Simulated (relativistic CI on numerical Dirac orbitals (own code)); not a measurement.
# Mt VIII (Mt⁷⁺): levels and lines

Aim: the low levels of Mt⁷⁺, their labels and the strongest lines; runs with one setting changed show what the result hangs on.

The numbers are computed with relativistic CI on numerical Dirac orbitals (own code) version 4 (Dirac-Coulomb-Breit CI, KLI orbitals optimised for each configuration, model QED (radiative potential, 1s self-energy scaled to tabulated hydrogen-like ionisation energies)), except any that are marked as measured or tabulated.

## 1. What is computed

* ion: Mt⁷⁺ (Mt VIII)
* nuclear charge: 109
* electrons: 102
* isotope: A = 277
* first configuration typed: [Rn] 5f14 6d2

Outer shells as boxes (Hund's rule):

first configuration typed
```
[Rn] core
5f [↑↓][↑↓][↑↓][↑↓][↑↓][↑↓][↑↓]
6d [↑ ][↑ ][  ][  ][  ]
```

## 2. Base run

Settings, as recorded:

```ini
atom Mt  Z=109  charge=7  electrons=102
nucleus A=277  rms_radius_fm=6.0196
hamiltonian dirac-coulomb  breit=on  qed=on  c_scale=1
orbitals kli  potential=per-configuration
slater_scale 1
correlation none
mixing on
configurations
  [Rn] 5f14 6d2
  [Rn] 5f14 6d 7s
  [Rn] 5f14 7s2
  [Rn] 5f14 6d 6f
  [Rn] 5f14 7s 7p
  [Rn] 5f14 6d 7p
  [Xe] 4f14 5d10 5f14 6s2 6p5 6d3
  [Rn] 5f14 6f 7s
  [Rn] 5f14 6f2
  [Rn] 5f14 7p2
  [Rn] 5f14 6d 6g
  [Rn] 5f14 6d 7d
  [Rn] 5f14 6d 8s
  [Rn] 5f14 5g 7s
  [Rn] 5f14 6f 7p
  [Rn] 5f14 5g2
  [Rn] 5f14 6d 8p
  [Rn] 5f13 6d3
  [Rn] 5f14 5g 6d
  [Rn] 5f14 6g 7s
  [Xe] 4f14 5d10 5f14 6s2 6p5 6d2 6f
  [Rn] 5f14 6d 7f
  [Rn] 5f14 6g2
  [Rn] 5f14 5g 7p
  [Rn] 5f14 6d 9s
  [Rn] 5f13 6d2 7s
  [Xe] 4f14 5d10 5f14 6s2 6p5 6d2 7s
  [Rn] 5f14 6d 9p
  [Rn] 5f13 5g 6d2
  [Rn] 5f14 6g 7p
end
```

On the command line:

```sh
$ python run_levels.py task.json out
```

task.json lists these runs, among others, and the program works through them in turn.

Results of the run (chosen fields of its result record, rounded):

```text
{
  "status": "converged",
  "levels [i, E_cm, J2, conf, term, w_term, jj, w_jj, g, tau_s, breit_cm, qed_cm]": [
    [0, 0, 4, "5f14 6p6 6d2", "3F", 0.7968, "6d3/2^2", 0.9678, 0.7408, "-", 0, 0],
    [1, 19121.872, 0, "5f14 6p6 6d2", "3P", 0.8126, "6d3/2^2", 0.9325, "-", 0.8632, -71.55, 4.601],
    [2, 22401.155, 6, "5f14 6p6 6d2", "3F", 0.9937, "6d3/2 6d5/2", 0.9937, 1.083, 0.00435, -481.8, 48.38],
    [3, 31728.332, 4, "5f14 6p6 6d2", "3P", 0.4259, "6d3/2 6d5/2", 0.95, 1.161, 0.006964, -485.9, 56.77],
    [4, 33343.763, 8, "5f14 6p6 6d2", "3F", 0.5366, "6d3/2 6d5/2", 0.8679, 1.135, 0.06869, -569.5, 54.69],
    [5, 35700.893, 2, "5f14 6p6 6d2", "3P", 0.9936, "6d3/2 6d5/2", 0.9936, 1.501, 0.01126, -490.7, 47.9],
    [6, 53610.62, 8, "5f14 6p6 6d2", "1G", 0.5355, "6d5/2^2", 0.8684, 1.115, 0.002856, -939.5, 93.39],
    [7, 58192.888, 4, "5f14 6p6 6d2", "3P", 0.5483, "6d5/2^2", 0.9555, 1.264, 0.00274, -962.9, 118.3],
    [8, 82875.572, 0, "5f14 6p6 6d2", "1S", 0.7991, "6d5/2^2", 0.9232, "-", 0.0009019, -963, 116.1],
    [9, 92505.957, 2, "5f14 6p6 6d 7s", "3D", 0.9981, "6d3/2 7s", 0.9981, 0.4982, 0.0004403, 122.1, 858],
    [10, 96369.48, 4, "5f14 6p6 6d 7s", "3D", 0.7962, "6d3/2 7s", 0.9295, 1.133, 0.0003769, 70.3, 844.1],
    [11, 117856.74, 6, "5f14 6p6 6d 7s", "3D", 0.9976, "6d5/2 7s", 0.9976, 1.334, 0.0003369, -388, 913.9],
    [12, 128291.96, 4, "5f14 6p6 6d 7s", "1D", 0.7744, "6d5/2 7s", 0.9299, 1.033, 0.0002433, -409.9, 872],
    [13, 176131.08, 4, "5f14 6p6 6d 7p", "3F*", 0.7162, "6d3/2 7p1/2", 0.9856, 0.7713, 1.717e-10, 640.5, 277.9],
    [14, 183237.66, 2, "5f14 6p6 6d 7p", "3D*", 0.5563, "6d3/2 7p1/2", 0.9628, 0.7912, 9.899e-11, 589.7, 277.9],
    [15, 192229.92, 0, "5f14 6p6 7s2", "1S", 0.969, "closed", 0.969, "-", 6.279e-06, 257.2, 1716],
    [16, 206083.64, 4, "5f14 6p6 6d 7p", "3P*", 0.4007, "6d5/2 7p1/2", 0.9752, 1.262, 1.039e-10, 100.9, 328],
    [17, 207945.99, 6, "5f14 6p6 6d 7p", "3F*", 0.4918, "6d5/2 7p1/2", 0.969, 1.122, 1.135e-10, 83.96, 327.7],
    [18, 247994.42, 4, "5f14 6p6 6d 7p", "3D*", 0.4672, "6d3/2 7p3/2", 0.9829, 1.036, 4.899e-11, -131.5, 257.8],
    [19, 252212.26, 2, "5f14 6p6 6d 7p", "3P*", 0.4687, "6d3/2 7p3/2", 0.9279, 1.07, 5.408e-11, -84.76, 309.1],
    [20, 252794.66, 6, "5f14 6p6 6d 7p", "3F*", 0.4901, "6d3/2 7p3/2", 0.9609, 1.095, 5.065e-11, -155.8, 257.9],
    [21, 254980.96, 0, "5f14 6p6 6d 7p", "3P*", 0.8046, "6d3/2 7p3/2", 0.8046, "-", 8.536e-11, 41.76, 431.3],
    [22, 264363.46, 0, "5f14 6p6 7s 7p", "3P*", 0.7957, "7s 7p1/2", 0.7957, "-", 5.957e-11, 579.8, 991.2],
    [23, 272212.99, 2, "5f14 6p6 7s 7p", "3P*", 0.6248, "7s 7p1/2", 0.7716, 1.395, 6.317e-11, 496.8, 990.2],
    [24, 276612.88, 8, "5f14 6p6 6d 7p", "3F*", 0.9911, "6d5/2 7p3/2", 0.9911, 1.25, 6.85e-11, -648, 312.5],
    [25, 276991.17, 4, "5f14 6p6 6d 7p", "3P*", 0.5108, "6d5/2 7p3/2", 0.9794, 1.262, 5.158e-11, -645.5, 310.6],
    [26, 277259.38, 6, "5f14 6p6 6d 7p", "3D*", 0.584, "6d5/2 7p3/2", 0.9578, 1.199, 4.042e-11, -654.8, 309.5],
    [27, 286542.73, 2, "5f14 6p6 6d 7p", "1P*", 0.5409, "6d5/2 7p3/2", 0.8239, 1.146, 6.975e-11, -502.1, 426.8],
    [28, 327946.48, 8, "5f14 6p6 6d 6f", "3H*", 0.4592, "6d3/2 6f5/2", 0.77, 0.9303, 2.092e-10, -604.9, 85.77],
    [29, 328259.24, 4, "5f14 6p6 6d 6f", "3F*", 0.5862, "6d3/2 6f5/2", 0.8611, 0.8123, 8.401e-11, -593.9, 45.02],
    [30, 329645.33, 6, "5f14 6p6 6d 6f", "3G*", 0.6362, "6d3/2 6f5/2", 0.709, 0.8234, 4.602e-11, -640.5, 31.96],
    [31, 331830.02, 8, "5f14 6p6 6d 6f", "3H*", 0.3964, "6d3/2 6f7/2", 0.7223, 0.9749, 6.679e-11, -670.9, 86.26],
    [32, 333597.08, 4, "5f14 6p5 6d3", "5F*", 0.2186, "6p3/2^3 6d3/2^3", 0.7112, 1.186, 2.681e-10, -491.5, -298.1],
    [33, 335087.92, 6, "5f14 6p6 6d 6f", "3F*", 0.4437, "6d3/2 6f7/2", 0.6963, 1.122, 5.115e-11, -689, 45.67],
    [34, 336043.36, 2, "5f14 6p5 6d3", "5D*", 0.4166, "6p3/2^3 6d3/2^3", 0.7398, 1.025, 6.747e-10, -552.2, -422.5],
    [35, 336466.19, 4, "5f14 6p6 7s 7p", "3P*", 0.4925, "7s 7p3/2", 0.4925, 1.366, 7.222e-11, -354.2, 535],
    [36, 336852.82, 10, "5f14 6p6 6d 6f", "3H*", 0.7298, "6d3/2 6f7/2", 0.8454, 1.05, 1.04e-10, -732.3, 94.83],
    [37, 340713.16, 0, "5f14 6p5 6d3", "5D*", 0.7958, "6p3/2^3 6d3/2^3", 0.7031, "-", 8.234e-09, -570.5, -427.5],
    [38, 341918.35, 2, "5f14 6p6 6d 6f", "3D*", 0.4689, "6d3/2 6f5/2", 0.7624, 0.8301, 5.063e-11, -598.8, 112.2],
    [39, 343063.08, 4, "5f14 6p6 7s 7p", "3P*", 0.4307, "7s 7p3/2", 0.4307, 1.332, 6.426e-11, -445.2, 508.2],
    [40, 344534.94, 6, "5f14 6p5 6d3", "5F*", 0.4209, "6p3/2^3 6d3/2^2 6d5/2", 0.6159, 1.2, 1.173e-08, -790.2, -402.4],
    [41, 352297.35, 8, "5f14 6p6 6d 6f", "1G*", 0.38, "6d5/2 6f5/2", 0.5653, 1.017, 8.989e-11, -1133, 83.07],
    [42, 352490.52, 6, "5f14 6p5 6d3", "3D*", 0.2283, "6p3/2^3 6d3/2^3", 0.4932, 1.211, 5.645e-10, -688, -337.2],
    [43, 352939.77, 4, "5f14 6p5 6d3", "5S*", 0.323, "6p3/2^3 6d3/2^2 6d5/2", 0.5979, 1.536, 2.714e-10, -989.1, -256.7],
    [44, 353444.16, 8, "5f14 6p5 6d3", "5F*", 0.4009, "6p3/2^3 6d3/2^2 6d5/2", 0.7417, 1.267, 3.756e-09, -1032, -362.2],
    "... 355 more rows left out ..."
  ],
  "lines, the strongest and those to the lowest levels [upper, lower, type, S_au, A_per_s, branching]": [
    [2, 0, "M1", 5.306, 229.8, 0.9997],
    [3, 0, "M1", 0.7945, 136.9, 0.9534],
    [6, 2, "M1", 3.072, 279.9, 0.7992],
    [9, 0, "E2", 6.612, 1672, 0.7362],
    [9, 2, "E2", 5.346, 337.9, 0.1488],
    [10, 0, "E2", 8.403, 1564, 0.5896],
    [10, 1, "E2", 3.17, 195.3, 0.0736],
    [10, 2, "E2", 10.75, 533.2, 0.201],
    [11, 2, "E2", 6.801, 862.3, 0.2905],
    [12, 2, "E2", 1.945, 579.9, 0.1411],
    [71, 6, "E1", 4.784, 2.941e+10, 0.8054],
    [140, 6, "E1", 3.531, 3.48e+10, 0.9968],
    [146, 4, "E1", 2.918, 3.484e+10, 0.9984],
    [203, 6, "E1", 2.394, 3.604e+10, 0.9258],
    [375, 2, "E1", 1.885, 4.854e+10, 0.9318],
    [387, 3, "E1", 1.587, 5.07e+10, 0.6215],
    [389, 4, "E1", 2.493, 5.042e+10, 0.9081],
    [394, 4, "E1", 3.789, 9.429e+10, 0.7444]
  ],
  "n_levels_all": 2402,
  "total_energy [Ha]": -43792.403592,
  "configurations [conf, odd, states, E_av_cm, breit_Ha, qed_Ha, corr_Ha]": [
    ["5f14 6p6 6d2", 0, 45, 41280.7, 71.48, 51.39, "-"],
    ["5f14 6p6 6d 7s", 0, 20, 112353, 71.48, 51.4, "-"],
    ["5f14 6p6 7s2", 0, 1, 194700, 71.48, 51.4, "-"],
    ["5f14 6p6 6d 6f", 1, 140, 359816, 71.48, 51.39, "-"],
    ["5f14 6p6 7s 7p", 1, 12, 323819, 71.48, 51.4, "-"],
    ["5f14 6p6 6d 7p", 1, 60, 247990, 71.48, 51.39, "-"],
    ["5f14 6p5 6d3", 1, 720, 510965, 71.47, 51.39, "-"],
    ["5f14 6p6 6f 7s", 1, 28, 441372, 71.48, 51.4, "-"],
    ["5f14 6p6 6f2", 0, 91, 693047, 71.48, 51.39, "-"],
    ["5f14 6p6 7p2", 0, 15, 468962, 71.48, 51.39, "-"],
    ["5f14 6p6 6d 6g", 0, 180, 578464, 71.48, 51.39, "-"],
    ["5f14 6p6 6d 7d", 0, 100, 390897, 71.48, 51.39, "-"],
    ["5f14 6p6 6d 8s", 0, 20, 402133, 71.48, 51.39, "-"],
    ["5f14 6p6 5g 7s", 0, 36, 577256, 71.48, 51.4, "-"],
    "... 16 more rows left out ..."
  ],
  "radial 5f14 6p6 6d2 [Ha, bohr]": {"<r^-3>(6d)": 26.042, "<r^1>(6d)": 1.5621, "<r^2>(6d)": 2.7272, "<r^4>(6d)": 10.728, "F2(6d,6d)": 0.31623, "F4(6d,6d)": 0.21654, "zeta(6d)": 0.045825},
  "radial 5f14 6p6 6d 7s [Ha, bohr]": {"<r^-3>(6d)": 26.341, "<r^1>(6d)": 1.5595, "<r^2>(6d)": 2.7212, "<r^4>(6d)": 10.724, "zeta(6d)": 0.047067, "<r^1>(7s)": 2.032, "<r^2>(7s)": 4.5586, "<r^4>(7s)": 28.084, "G2(6d,7s)": 0.15982},
  "ionisation_energy [eV]": 94.3771
}
```

It took 7 s on 1 thread of Arm Neoverse V1, shared host.

Lowest levels:

```
                   level  energy (cm⁻¹)  LS purity (%)  jj purity (%)  radiative lifetime (s)
                 6d2 3F2            0.0             80             97                       -
                 6d2 3P0        19121.9             81             93                    0.86
                 6d2 3F3          22401             99             99                  0.0043
   6d2 [6d3/2 6d5/2] J=2          31728             43             95                   0.007
   6d2 [6d3/2 6d5/2] J=4          33344             54             87                   0.069
                 6d2 3P1          35701             99             99                   0.011
       6d2 [6d5/2^2] J=4          53611             54             87                  0.0029
       6d2 [6d5/2^2] J=2          58193             55             96                  0.0027
                 6d2 1S0          82876             80             92                  0.0009
               6d 7s 3D1          92506            100            100                 0.00044
               6d 7s 3D2          96369             80             93                 0.00038
               6d 7s 3D3         117857            100            100                 0.00034
               6d 7s 1D2         128292             77             93                 0.00024
6d 7p [6d3/2 7p1/2] J=2°         176131             72             99                 1.7e-10
```

Where the configurations lie:

```
configuration  levels among the lowest 60  parity  lowest (cm⁻¹)  highest (cm⁻¹)
          6d2                           9    even            0.0           82876
        6d 7s                           4    even          92506          128292
        6d 7p                          12     odd         176131          286543
          7s2                           1    even         192230          192230
        7s 7p                           5     odd         264363          357031
        6d 6f                          15     odd         327946          365952
      6p5 6d3                          12     odd         333597          364919
        6d 7d                           2    even         365075          365105
```

The strongest allowed lines among the lowest 400 of 2402 levels, ranked by gA:

```
                                    upper                  lower  wavelength (nm)   A (1/s)
       5f13 6p6 6d3 3F°4 + 6d 7f 3G° (xi)  6d2 [6d3/2 6d5/2] J=4            20.84  9.43e+10
       6d 7f 3H°5 + 5f13 6p6 6d3 3G° (ii)  6d2 [6d3/2 6d5/2] J=4            20.88  5.04e+10
     5f13 6p6 6d3 3G°4 + 6d 7f 1G° (viii)                6d2 3F3            20.60  4.85e+10
6p5 6d3 [6p3/2^3 6d3/2 6d5/2^2] J=5° (iv)  6d2 [6d3/2 6d5/2] J=4            24.89  3.48e+10
           6p5 6d3 [6p3/2^3 6d5/2^3] J=5°      6d2 [6d5/2^2] J=4            26.54  3.48e+10
       6d 7f 3F°3 + 5f13 6p6 6d3 3D° (ii)  6d2 [6d3/2 6d5/2] J=2            20.84  5.07e+10
    5f13 6p6 6d3 3F°4 + 6p5 6d3 1G° (iii)      6d2 [6d5/2^2] J=4            24.64   3.6e+10
                               6d 6f 1H°5      6d2 [6d5/2^2] J=4            31.06  2.94e+10
           5f13 6p6 6d3 3F°3 + 3G° (viii)                6d2 3F3            20.56  4.54e+10
    6p5 6d3 3G°3 + 5f13 6p6 6d3 3G° (iii)                6d2 3F2            24.57  4.46e+10
```

(Continued in part 2 of 2.)
